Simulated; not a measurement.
# SnO2: B on a O site

What does B on a O site do to the electrons of SnO2 (Pnnm host)? The defect is relaxed in a supercell and its densities are compared with the perfect crystal's.

Computed with an electronic-structure code (DFT PBE, scalar-relativistic, plane waves, PAW, unless a step's input says otherwise).

**1. Starting point**

The structure is orthorhombic, space group Pnnm (No. 58). The conventional cell has a = 4.788 Å, b = 4.867 Å, c = 3.241 Å, α = 90.00°, β = 90.00°, γ = 90.00°. Around Sn (site symmetry 2/m) lie 6 O at 2.09 to 2.10 Å. Around O (site symmetry m) lie 3 Sn at 2.09 to 2.10 Å.

Coordinates:

```
Sn O
1.0
    -4.78800   -4.86658    3.24090
    -4.78800    4.86658    3.24090
    -9.57601    0.00000   -6.48180
Sn O
16 32
Cartesian
  -11.9700 -2.4333 -1.6204
  -7.1820 2.4333 -1.6204
  -11.9700 2.4333 -1.6204
  -7.1820 2.4333 1.6204
  -2.3940 -2.4333 1.6204
  -7.1820 -2.4333 -1.6204
  -7.1820 -2.4333 1.6204
  -2.3940 2.4333 1.6204
  0.0000 0.0000 0.0000
  -9.5760 0.0000 -3.2409
  -4.7880 0.0000 3.2409
  -9.5760 0.0000 0.0000
  -9.5760 0.0000 3.2409
  -14.3640 0.0000 0.0000
  -4.7880 0.0000 -3.2409
  -4.7880 0.0000 0.0000
  -12.9666 -3.3042 -3.2409
  -8.1786 1.5624 -3.2409
  -12.9666 1.5624 -3.2409
  -8.1786 1.5624 0.0000
  -8.1786 1.5624 3.2409
  -12.9666 1.5624 0.0000
  -8.1786 -3.3042 0.0000
  -3.3906 1.5624 0.0000
  -10.5726 -3.9957 -1.6204
  -5.7846 0.8709 -1.6204
  -10.5726 0.8709 -1.6204
  -5.7846 0.8709 1.6205
  -15.3606 0.8709 -1.6204
  -10.5726 0.8709 1.6205
  -5.7846 -3.9957 1.6205
  -10.5726 0.8709 -4.8613
  -13.3674 -0.8709 -1.6205
  -13.3674 -0.8709 1.6204
  -13.3674 3.9957 -1.6204
  -8.5794 3.9957 1.6204
  -3.7914 -0.8709 1.6204
  -8.5794 -0.8709 -1.6205
  -8.5794 -0.8709 1.6204
  -8.5794 -0.8709 4.8613
  -10.9734 -1.5624 -3.2409
  -10.9734 -1.5624 0.0000
  -15.7614 -1.5624 0.0000
  -10.9734 -1.5624 3.2409
  -6.1854 3.3042 3.2409
  -10.9734 3.3042 0.0000
  -6.1854 -1.5624 0.0000
  -6.1854 -1.5624 3.2409
```

The runs take a perfect supercell of 48 atoms; the defect goes to fractional position (0.766, 0.088, 0.927).

**2. The perfect supercell**

Contents of input.yaml:

```yaml
crystal:
  lattice:
    - [-4.788004, -4.866582, 3.240898]
    - [-4.788004, 4.866582, 3.240898]
    - [-9.576008, 0.0, -6.481796]
  atoms:
    - { symbol: Sn, position: [0.75, 0.25, 0.75] }
    - { symbol: Sn, position: [0.0, 0.5, 0.5] }
    - { symbol: Sn, position: [0.25, 0.75, 0.75] }
    - { symbol: Sn, position: [0.25, 0.75, 0.25] }
    - { symbol: Sn, position: [0.5, 0.0, 0.0] }
    - { symbol: Sn, position: [0.5, 0.0, 0.5] }
    - { symbol: Sn, position: [0.75, 0.25, 0.25] }
    - { symbol: Sn, position: [0.0, 0.5, 0.0] }
    - { symbol: Sn, position: [0.0, 0.0, 0.0] }
    - { symbol: Sn, position: [0.25, 0.25, 0.75] }
    - { symbol: Sn, position: [0.5, 0.5, 0.0] }
    - { symbol: Sn, position: [0.5, 0.5, 0.5] }
    - { symbol: Sn, position: [0.75, 0.75, 0.25] }
    - { symbol: Sn, position: [0.75, 0.75, 0.75] }
    - { symbol: Sn, position: [0.0, 0.0, 0.5] }
    - { symbol: Sn, position: [0.25, 0.25, 0.25] }
    - { symbol: O, position: [0.766516, 0.087557, 0.927036] }
    - { symbol: O, position: [0.016516, 0.337557, 0.677036] }
    - { symbol: O, position: [0.266516, 0.587557, 0.927036] }
    - { symbol: O, position: [0.266516, 0.587557, 0.427036] }
    - { symbol: O, position: [0.516516, 0.837557, 0.177036] }
    - { symbol: O, position: [0.516516, 0.837557, 0.677036] }
    - { symbol: O, position: [0.766516, 0.087557, 0.427036] }
    - { symbol: O, position: [0.016516, 0.337557, 0.177036] }
    - { symbol: O, position: [0.837558, 0.016515, 0.677036] }
    - { symbol: O, position: [0.087558, 0.266515, 0.427036] }
    - { symbol: O, position: [0.337558, 0.516515, 0.677036] }
    - { symbol: O, position: [0.337558, 0.516515, 0.177036] }
    - { symbol: O, position: [0.587558, 0.766515, 0.927036] }
    - { symbol: O, position: [0.587558, 0.766515, 0.427036] }
    - { symbol: O, position: [0.837558, 0.016515, 0.177036] }
    - { symbol: O, position: [0.087558, 0.266515, 0.927036] }
    - { symbol: O, position: [0.662442, 0.483485, 0.822964] }
    - { symbol: O, position: [0.912442, 0.733485, 0.572964] }
    - { symbol: O, position: [0.162443, 0.983485, 0.822964] }
    - { symbol: O, position: [0.162442, 0.983485, 0.322964] }
    - { symbol: O, position: [0.412442, 0.233485, 0.072964] }
    - { symbol: O, position: [0.412442, 0.233485, 0.572964] }
    - { symbol: O, position: [0.662442, 0.483485, 0.322964] }
    - { symbol: O, position: [0.912442, 0.733485, 0.072964] }
    - { symbol: O, position: [0.483484, 0.162443, 0.822964] }
    - { symbol: O, position: [0.733484, 0.412443, 0.572964] }
    - { symbol: O, position: [0.983485, 0.662443, 0.822964] }
    - { symbol: O, position: [0.983484, 0.662443, 0.322964] }
    - { symbol: O, position: [0.233484, 0.912443, 0.072964] }
    - { symbol: O, position: [0.233485, 0.912443, 0.572964] }
    - { symbol: O, position: [0.483485, 0.162443, 0.322964] }
    - { symbol: O, position: [0.733485, 0.412443, 0.072964] }
basis:
  ecutwfc: 420
  fft_grid_basis: typed
kpoints:
  mp_grid: { grid: [2, 2, 1] }
hamiltonian:
  xc: pbe
  pseudopotentials: { kind: paw }
scf:
  occupations: { method: gaussian, width: 0.05 }
output:
  forces: true
  stress: false
  eigenvalues: true
  bader: false
  write_density: true
  volumetric_format: npy
```

Launch:

```bash
dft run input.yaml --threads 4 --pin off --max-ram 10240MiB --backend cpu --events-out ev --progress --plain --runs-dir out
```

Standard output, cut to the lines that bear on the results:

```text
Warning: the atoms were moved onto the symmetric positions of the space group found under crystal.symmetry.tolerance 1.0e-5 (fractional; no operation is sought that the atoms, as they stand in a round, miss by more than twice it, and no atom is moved by as much as it), and the run uses [...]
Warning: RAYON_NUM_THREADS=4 ignored (pool sized by the plan → 4); use --threads N
[...]
Pseudopotentials: kind: paw
Pseudopotential: Sn, paw, valence charge 14, recommended cutoff 420 eV (normal), Sn.paw
Pseudopotential: O, paw, valence charge 6, recommended cutoff 420 eV (normal), O.paw
Functional definition: PBE
[...]
Crystal: 48 atoms, lattice volume = 604.135 Å³
Basis set: ecut = 420 eV, 11813 PW (Γ), exchange–correlation on 108×108×160 points (8 copies of the dense FFT grid, shifted against one another)
[...]
k-points: 3 of 4
[...]
SCF iter   1: F=—  HF=-114543.498868 eV  |F-HF|=—  |Δ(HF+E_count)|=         —  Δρ=1.43e-3  dr2=5.09e-3  ethr=1.77e-3  ⟨swp⟩=5.0  Hψ=3066  notcnv=0  defer=57
[...]
SCF iter   6: F=-114543.510141 eV  HF=-114543.510141 eV  |F-HF|=9.21e-9  |Δ(HF+E_count)|=   1.11e-6  Δρ=3.10e-6  dr2=6.13e-8  ethr=2.40e-11  ⟨swp⟩=11.7  Hψ=3045  notcnv=0
[...]
SCF converged after 6 iterations
Free energy (F): -114543.510141 eV
[...]
E sigma→0 (E₀):  -114543.510141 eV
Fermi energy:    9.038768 eV
[...]
--- Forces (eV/Å), atoms counted from 1 ---
  atom   1  Sn     0.00000000     0.00000000     0.00000000
  atom   2  Sn     0.00000000    -0.00000000     0.00000000
  atom   3  Sn    -0.00000000    -0.00000000     0.00000000
  atom   4  Sn     0.00000000     0.00000000     0.00000000
  atom   5  Sn     0.00000000     0.00000000    -0.00000000
  atom   6  Sn     0.00000000     0.00000000    -0.00000000
  atom   7  Sn     0.00000000     0.00000000     0.00000000
  atom   8  Sn    -0.00000000    -0.00000000     0.00000000
[...]
--- Band table (eV) ---
[...]
```

It took 7.1 s on 4 threads of Arm Neoverse V2, shared host; peak memory 2.3 GiB.

**3. Relaxing the defect cell**

Atoms within 3.2 Å of the site are nudged at random by about 0.03 Å, and the nearest get small starting moments, so that symmetry and spin can break.

Contents of input.yaml:

```yaml
crystal:
  lattice:
    - [-4.788004, -4.866582, 3.240898]
    - [-4.788004, 4.866582, 3.240898]
    - [-9.576008, 0.0, -6.481796]
  atoms:
    - { symbol: Sn, position: [0.7465257213, 0.2451468982, 0.7480296979], spin: 0.5 }
    - { symbol: Sn, position: [0.0, 0.5, 0.5] }
    - { symbol: Sn, position: [0.25, 0.75, 0.75] }
    - { symbol: Sn, position: [0.25, 0.75, 0.25] }
    - { symbol: Sn, position: [0.4982684641, 0.0024213454, -0.0044704094], spin: 0.5 }
    - { symbol: Sn, position: [0.5, 0.0, 0.5] }
    - { symbol: Sn, position: [0.75, 0.25, 0.25] }
    - { symbol: Sn, position: [0.0, 0.5, 0.0] }
    - { symbol: Sn, position: [-0.00126042, -0.0046293844, -0.001100955], spin: 0.5 }
    - { symbol: Sn, position: [0.25, 0.25, 0.75] }
    - { symbol: Sn, position: [0.5, 0.5, 0.0] }
    - { symbol: Sn, position: [0.5, 0.5, 0.5] }
    - { symbol: Sn, position: [0.75, 0.75, 0.25] }
    - { symbol: Sn, position: [0.75, 0.75, 0.75] }
    - { symbol: Sn, position: [0.0, 0.0, 0.5] }
    - { symbol: Sn, position: [0.25, 0.25, 0.25] }
    - { symbol: B, position: [0.7662153333, 0.0941201411, 0.92649159], spin: 0.5 }
    - { symbol: O, position: [0.016516, 0.337557, 0.677036] }
    - { symbol: O, position: [0.266516, 0.587557, 0.927036] }
    - { symbol: O, position: [0.266516, 0.587557, 0.427036] }
    - { symbol: O, position: [0.516516, 0.837557, 0.177036] }
    - { symbol: O, position: [0.516516, 0.837557, 0.677036] }
    - { symbol: O, position: [0.766516, 0.087557, 0.427036] }
    - { symbol: O, position: [0.016516, 0.337557, 0.177036] }
    - { symbol: O, position: [0.8331775108, 0.0180724393, 0.678099605] }
    - { symbol: O, position: [0.087558, 0.266515, 0.427036] }
    - { symbol: O, position: [0.337558, 0.516515, 0.677036] }
    - { symbol: O, position: [0.337558, 0.516515, 0.177036] }
    - { symbol: O, position: [0.5869967201, 0.7629378143, 0.9261325666] }
    - { symbol: O, position: [0.587558, 0.766515, 0.427036] }
    - { symbol: O, position: [0.8439783458, 0.0133841552, 0.1778464491] }
    - { symbol: O, position: [0.0925652469, 0.2653852764, 0.9276872389] }
    - { symbol: O, position: [0.6626313982, 0.4799689215, 0.8225196332] }
    - { symbol: O, position: [0.912442, 0.733485, 0.572964] }
    - { symbol: O, position: [0.1674440843, 0.9819647824, 0.8201658294] }
    - { symbol: O, position: [0.162442, 0.983485, 0.322964] }
    - { symbol: O, position: [0.4072943706, 0.2367869797, 0.0709883665] }
    - { symbol: O, position: [0.412442, 0.233485, 0.572964] }
    - { symbol: O, position: [0.662442, 0.483485, 0.322964] }
    - { symbol: O, position: [0.9128837315, 0.7322706848, 0.0791198285] }
    - { symbol: O, position: [0.481613823, 0.1604209129, 0.8184126996] }
    - { symbol: O, position: [0.733484, 0.412443, 0.572964] }
    - { symbol: O, position: [0.983485, 0.662443, 0.822964] }
    - { symbol: O, position: [0.983484, 0.662443, 0.322964] }
    - { symbol: O, position: [0.233484, 0.912443, 0.072964] }
    - { symbol: O, position: [0.233485, 0.912443, 0.572964] }
    - { symbol: O, position: [0.483485, 0.162443, 0.322964] }
    - { symbol: O, position: [0.733485, 0.412443, 0.072964] }
magnetization:
  spin_polarized: true
basis:
  ecutwfc: 420
  fft_grid_basis: typed
kpoints:
  mp_grid: { grid: [2, 2, 1] }
hamiltonian:
  xc: pbe
  pseudopotentials: { kind: paw }
scf:
  occupations: { method: gaussian, width: 0.05 }
output:
  forces: true
  stress: false
  eigenvalues: false
  bader: false
  write_density: false
  volumetric_format: npy
  populations: true
relax:
  adjacent_minimum: "off"
  max_steps: 30
  f_tol: 0.05
```

Launch:

```bash
dft run input.yaml --threads 4 --pin off --max-ram 10240MiB --backend cpu --events-out ev --progress --plain --runs-dir out
```

Standard output:

```text
settings of this run that can trade accuracy for cost: output.eigenvalues: false. Do not mix this run's numbers with those of runs without the same settings; the input reference describes each key
Warning: RAYON_NUM_THREADS=4 ignored (pool sized by the plan → 4); use --threads N
Engine: dft, aarch64-unknown-linux-gnu
[... 2 set-up lines as earlier in the session ...]
Pseudopotential: B, paw, valence charge 3, recommended cutoff 420 eV (normal), B.paw
[... 2 set-up lines as earlier in the session ...]
  parameter kappa = 0.804
  parameter beta = 0.06672455060314922
  exchange = pbe_x(kappa = kappa, mu = beta*pi^2/3)
  correlation = pbe_c(beta = beta)
Crystal: 48 atoms, lattice volume = 604.135 Å³
Basis set: ecut = 420 eV, 11813 PW (Γ), exchange–correlation on 108×108×160 points (8 copies of the dense FFT grid, shifted against one another)
Bands: 256, of which v1, the nominal top of the filled ones, is band 207 counted from 1 (206 counted from 0)
Symmetry: 1 space group operations
Space group: P1 (ITA 1), of the structure as read, at distance tolerance 8.5e-5 Å
Magnetic group: BNS 1.1 (UNI 1), of the structure as read, at distance tolerance 8.5e-5 Å
k-points: 4
Non-local potential: Sn, projectors of the file, l = 0: 2, l = 1: 2, l = 2: 2, l = 3: 2
Non-local potential: B, projectors of the file, l = 0: 2, l = 1: 2, l = 2: 1
Non-local potential: O, projectors of the file, l = 0: 2, l = 1: 2, l = 2: 1
PAW form: soft (Blöchl's): semilocal exchange-correlation on the pseudo side does not see the compensation charge
PAW one-centre angular grid: Sn, 590 points (default); XC on 64 Gauss nodes
PAW one-centre angular grid: B, 110 points (default); XC on 64 Gauss nodes
PAW one-centre angular grid: O, 110 points (default); XC on 64 Gauss nodes
Initial density: superposition of atomic densities (chi_scale 0.1, normalization cell, long waves kept (reshape's long-wave potential 0.51 eV rms))
Starting moments: Σ|m| = 2 μB on 4 of 48 sites
Initial wavefunctions: pseudopotential atomic-orbital guess
Functional: x = pbe(κ = 0.804, μ = 0.2195149727645171), c = pbe(β = 0.06672455060314922)
SCF iter   1: F=—  HF=-114137.640651 eV  |F-HF|=—  |Δ(HF+E_count)|=         —  Δρ=4.50e-2 (↑4.26e-2 ↓4.50e-2)  dr2=6.95e1  dr2_m=5.97e-1  M=0.977 μB ∫|m|=1.036 μB  β_m=0.30  ethr=3.10e-3  ⟨swp⟩=5.4  Hψ=8111  notcnv=0  defer=146
preconditioner: auto → Kerker (q_TF=auto, 2.561 Å⁻¹)  [metal: Δε(μ)=0.033 eV  Ē_g=19.435 eV  σ=0.050 eV  W_gap=0.33  n_scr=170 (ndim 8)  ℏωp=30.7 eV  f_vac=0.000  D(μ)=24.44/eV (n_scr^D=204)]
spin=Collinear: Kerker preconditioning applied to the charge; magnetization (m = ρ↑ − ρ↓) channel mixes plain (no charge-response kernel on spin).
SCF iter   2: F=—  HF=-114131.588022 eV  |F-HF|=—  |Δ(HF+E_count)|=    6.05e0  Δρ=3.27e-2 (↑2.84e-2 ↓3.27e-2)  dr2=2.66e1  dr2_m=2.84e-1  M=0.089 μB ∫|m|=0.321 μB  β_m=0.30  ethr=3.10e-3  ⟨swp⟩=2.0  Hψ=2406  notcnv=0  defer=346
SCF iter   3: F=—  HF=-114127.106071 eV  |F-HF|=—  |Δ(HF+E_count)|=    4.48e0  Δρ=1.51e-2 (↑1.32e-2 ↓1.51e-2)  dr2=5.20e0  dr2_m=1.33e-1  M=0.710 μB ∫|m|=0.729 μB  β_m=0.30  ethr=3.10e-3  ⟨swp⟩=2.6  Hψ=3400  notcnv=0  defer=346
SCF iter   4: F=—  HF=-114126.500702 eV  |F-HF|=—  |Δ(HF+E_count)|=   6.05e-1  Δρ=9.06e-3 (↑7.56e-3 ↓9.06e-3)  dr2=1.66e0  dr2_m=8.03e-2  M=0.982 μB ∫|m|=0.992 μB  β_m=0.30  ethr=1.26e-3  ⟨swp⟩=2.0  Hψ=2406  notcnv=0  defer=346
SCF iter   5: F=—  HF=-114126.416283 eV  |F-HF|=—  |Δ(HF+E_count)|=   8.44e-2  Δρ=4.44e-3 (↑4.22e-3 ↓4.44e-3)  dr2=6.61e-1  dr2_m=4.42e-2  M=0.999 μB ∫|m|=1.015 μB  β_m=0.30  ethr=4.02e-4  ⟨swp⟩=2.2  Hψ=2520  notcnv=0  defer=346
SCF iter   6: F=—  HF=-114126.432746 eV  |F-HF|=—  |Δ(HF+E_count)|=   1.65e-2  Δρ=3.05e-3 (↑3.05e-3 ↓2.95e-3)  dr2=2.96e-1  dr2_m=2.38e-2  M=1.000 μB ∫|m|=1.022 μB  β_m=0.30  ethr=1.60e-4  ⟨swp⟩=2.2  Hψ=2519  notcnv=0  defer=346
[... 116 lines left out ...]
    - { symbol: O, position: [0.26840725322408243, 0.5876540029839648, 0.9255363448302119] }
    - { symbol: O, position: [0.2667031013170529, 0.5803681379400958, 0.42633494127972327] }
    - { symbol: O, position: [0.516030748791134, 0.8299602087546238, 0.17680460021422117] }
    - { symbol: O, position: [0.5212994646844425, 0.8274861049659837, 0.6724616055390638] }
    - { symbol: O, position: [0.7670157039965793, 0.08266050566407737, 0.4276253421058605] }
    - { symbol: O, position: [0.018369477569101626, 0.328202595832949, 0.1755498444201499] }
    - { symbol: O, position: [0.8304910567588757, 0.016262244146646787, 0.6759721903171227] }
    - { symbol: O, position: [0.07968021737914899, 0.26822329924025035, 0.4252661796938484] }
    - { symbol: O, position: [0.329447849617939, 0.520153266483213, 0.6724821450731313] }
    - { symbol: O, position: [0.3311529918511739, 0.519726158964826, 0.17663825424356921] }
    - { symbol: O, position: [0.5834906084678645, 0.7682876347071624, 0.9239801417363919] }
    - { symbol: O, position: [0.5800109489840777, 0.7677208084948426, 0.42440025306613116] }
    - { symbol: O, position: [0.8369239467833804, 0.012309231183769642, 0.18309160536982222] }
    - { symbol: O, position: [0.09648266791563642, 0.2724821820187175, 0.9244649683788937] }
    - { symbol: O, position: [0.6649908259866697, 0.4807961575517854, 0.8256172060925836] }
    - { symbol: O, position: [0.9192839688496459, 0.7307777933672497, 0.5746429315963532] }
    - { symbol: O, position: [0.17975759789583345, 0.9791331533590188, 0.8223961248458243] }
    - { symbol: O, position: [0.16844001784579232, 0.9816003085676359, 0.32557501154239465] }
    - { symbol: O, position: [0.412815947698719, 0.23637833441803657, 0.07540848329907944] }
    - { symbol: O, position: [0.4163849486091549, 0.23319073833746784, 0.5717880876714129] }
    - { symbol: O, position: [0.6670717724868958, 0.48079165937345053, 0.3235770177288297] }
    - { symbol: O, position: [0.9220907533121413, 0.7227265637623888, 0.07923684572435646] }
    - { symbol: O, position: [0.4714691825564642, 0.1712826598617435, 0.8187991168414519] }
    - { symbol: O, position: [0.7291884418769177, 0.4228460889240751, 0.5698168232368291] }
    - { symbol: O, position: [0.9805266246677624, 0.6702475867267745, 0.8255750678594264] }
    - { symbol: O, position: [0.9827261607195611, 0.6678470152625193, 0.32512366071432763] }
    - { symbol: O, position: [0.23588961568208708, 0.91310355556003, 0.0781631159087651] }
    - { symbol: O, position: [0.23102091684598292, 0.9194065098494455, 0.5744061818961679] }
    - { symbol: O, position: [0.48154686367596894, 0.16783368341075142, 0.3244690388946489] }
    - { symbol: O, position: [0.733832550090338, 0.4075019075950779, 0.07153420427515933] }
--- Löwdin populations: 48 sites ---
  site symbol       q [e]    m [muB]
     0     Sn     12.3830     0.0598
     1     Sn     12.2714     0.0015
     2     Sn     12.2837    -0.0005
     3     Sn     12.2699     0.0011
     4     Sn     12.4055     0.0364
     5     Sn     12.2811    -0.0003
     6     Sn     12.2846    -0.0010
     7     Sn     12.2877    -0.0005
     8     Sn     12.4221    -0.0090
     9     Sn     12.2837    -0.0027
    10     Sn     12.2874    -0.0009
    11     Sn     12.2741    -0.0003
    12     Sn     12.2802    -0.0020
    13     Sn     12.2848    -0.0003
    14     Sn     12.2813    -0.0002
    15     Sn     12.2820    -0.0002
    16      B      3.4280     0.5040
    17      O      6.7927     0.0511
    18      O      6.7982     0.0021
    19      O      6.7992     0.0045
    20      O      6.7989     0.0410
    21      O      6.7975     0.0033
    22      O      6.7957     0.0076
    23      O      6.7972     0.0037
    24      O      6.7875     0.0459
    25      O      6.7973     0.0009
    26      O      6.8004     0.0012
    27      O      6.7970     0.0028
    28      O      6.7911     0.0285
    29      O      6.7988     0.0013
    30      O      6.7947     0.0299
    31      O      6.8024     0.0079
    32      O      6.7870     0.0535
    33      O      6.7966     0.0060
    34      O      6.8021     0.0071
    35      O      6.7979     0.0012
    36      O      6.7921     0.0305
    37      O      6.8004     0.0016
    38      O      6.7978     0.0015
    39      O      6.7952     0.0196
    40      O      6.7924     0.0479
    41      O      6.7891    -0.0001
    42      O      6.7993    -0.0001
    43      O      6.7974     0.0016
    44      O      6.7777    -0.0000
    45      O      6.7981     0.0005
    46      O      6.7970    -0.0000
    47      O      6.7922    -0.0012
  spilling = 0.004960 (of n_electrons = 413.000000)
settings of this run that can trade accuracy for cost: output.eigenvalues: false. Do not mix this run's numbers with those of runs without the same settings; the input reference describes each key
```

Wall time 2.6 min (4 threads of Arm Neoverse V2, shared host); peak memory 3.2 GiB.

| step | energy from step 1 (eV) | largest force component (eV/Å) |
| --- | --- | --- |
| 1 | 0.000 | 2.858 |
| 2 | -0.694 | 0.609 |
| 3 | -0.779 | 0.291 |
| 4 | -0.740 | 0.482 |
| 5 | -0.810 | 0.049 |

(Part 1 of 3 ends here.)
